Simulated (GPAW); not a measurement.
BiTe:

```
Bi Te
1.0
     0.00000    3.23500    3.23500
     3.23500    0.00000    3.23500
     3.23500    3.23500    0.00000
Bi Te
1 1
Direct
  0.99903 0.99723 0.02415
  0.49173 0.52678 0.51832
```

The cell isn't the ideal one: atoms moved at random, drawn with an rms of 0.15 Å.

```yaml
Program: GPAW 26.7.0
Task: relaxation of the atoms
Functional: PBE
Dispersion: D4
Potentials_or_basis: GPAW PAW data sets (gpaw-data 1.2.1)
Cutoff: 600 eV
Basis: pw
k_mesh: 4 × 4 × 4
Occupations: fermi-dirac, width 0.05 eV
Spin: no spin polarisation
```

At the start: volume 33.86 Å³/atom.

Task: Where does the relaxation end?

Result: Over 16 steps the energy falls by 11.4 meV/atom; space group Fm-3m (No. 225, to 0.05 Å).

Step by step:
| step | energy change (eV) | largest force (eV/Å) |
| --- | --- | --- |
| 1 | 0.0000 | 0.3858 |
| 2 | -0.0029 | 0.3607 |
| 3 | -0.0081 | 0.3114 |
| 4 | -0.0141 | 0.2404 |
| 5 | -0.0194 | 0.1515 |
| 6 | -0.0225 | 0.0511 |
| 7 | -0.0224 | 0.0534 |
| 8 | -0.0224 | 0.0525 |
| 9 | -0.0225 | 0.0507 |
| 10 | -0.0225 | 0.0479 |
| 11 | -0.0225 | 0.0444 |
| 12 | -0.0226 | 0.0401 |
| 13 | -0.0227 | 0.0350 |
| 14 | -0.0227 | 0.0294 |
| 15 | -0.0228 | 0.0226 |
| 16 | -0.0228 | 0.0145 |

Final structure:
```
Bi Te
1.0
     0.00000    3.23500    3.23500
     3.23500    0.00000    3.23500
     3.23500    3.23500    0.00000
Bi Te
1 1
Direct
  0.99525 0.01255 0.02113
  0.49551 0.51146 0.52134
```

Caveat: the k mesh is coarse (spacing up to 0.42 Å⁻¹), so the values aren't converged; the real-space grid changes only in steps as the cell moves; pairwise dispersion overbinds metals, which lowers pressure and volume.

Run time: the PBE+D4 relaxation behind this (2 atoms in its input) took 6.5 min on one thread of Arm Neoverse V1. The host was shared with other jobs.
